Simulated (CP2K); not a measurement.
**HfTeS under changes of volume**

One of the cells (27.761 Å³/atom); the others are scaled copies at fixed shape and fractional positions:

```
Hf Te S
1.0
     3.81538    0.00000    0.00000
    -1.90769    3.30422    0.00000
     0.00000    0.00000    6.60612
Hf Te S
1 1 1
Direct
  0.33333 0.66667 0.02986
  0.00000 0.00000 0.74743
  0.66667 0.33333 0.22271
```

The cell comes from a database or a generator and needn't be the stable form of this composition.

```yaml
Program: CP2K 2026.2
Functional: PBEsol
Potentials_or_basis: POTENTIAL_UZH Hf GTH-PBE-q12, Te GTH-PBE-q6, S GTH-PBE-q6; TZVP-MOLOPT-PBE-GTH basis
Density_cutoff: 6123 eV
k_mesh: 8 × 8 × 4
Occupations: fermi-dirac, width 0.05 eV
Spin: no spin polarisation
```

| volume (Å³/atom) | energy over the lowest point (meV/atom) | pressure (GPa) | largest force (eV/Å) |
| --- | --- | --- | --- |
| 26.095 | 13.13 | 3.7 | 1.057 |
| 26.650 | 3.51 | 1.9 | 0.765 |
| 27.206 | 0.00 | 0.2 | 0.490 |
| 27.761 | 1.93 | -1.3 | 0.235 |
| 28.316 | 8.78 | -2.6 | 0.203 |
| 28.871 | 20.07 | -3.9 | 0.386 |
| 29.426 | ? | ? | ? |

Q: What does the run at 29.426 Å³/atom give?

A: Energy over the lowest point 35.38 meV/atom; pressure -5.0 GPa; largest force 0.556 eV/Å.

Worked out: A Birch-Murnaghan fit of order 3 (a polynomial in V^(-2/3)) to the other rows has its minimum at 27.28 Å³/atom with B0 = V·E''(V) = 76 GPa and B' = 4.2 at fixed shape and positions, which overstates the stiffness. It gives 35.33 meV/atom at 29.426 Å³/atom, against the run's 35.38, and -dE/dV = -4.9 GPa, against -5.0.

Energies are extrapolated to zero smearing.

Caveats: with these potentials and basis sets, volumes of gold and of layered tellurides can stand 1.5 % and more from those of plane-wave programs; the potentials were made for another functional, which shifts forces and pressure; this functional lacks dispersion, which binds the layers, so the pressure and a relaxed spacing across them are unreliable; the basis of atomic orbitals isn't converged, which shifts pressures, moduli and gaps.

Timing: 7 timed runs behind this (PBEsol single point; inputs of 3 atoms) took 22 to 30 s of wall time each (median 25 s), on one thread of Arm Neoverse V1. Launch command: `OMP_NUM_THREADS=1 cp2k.psmp -i hftes_eos.inp -o hftes_eos.out`. The hosts were shared with other jobs, which can slow a run.
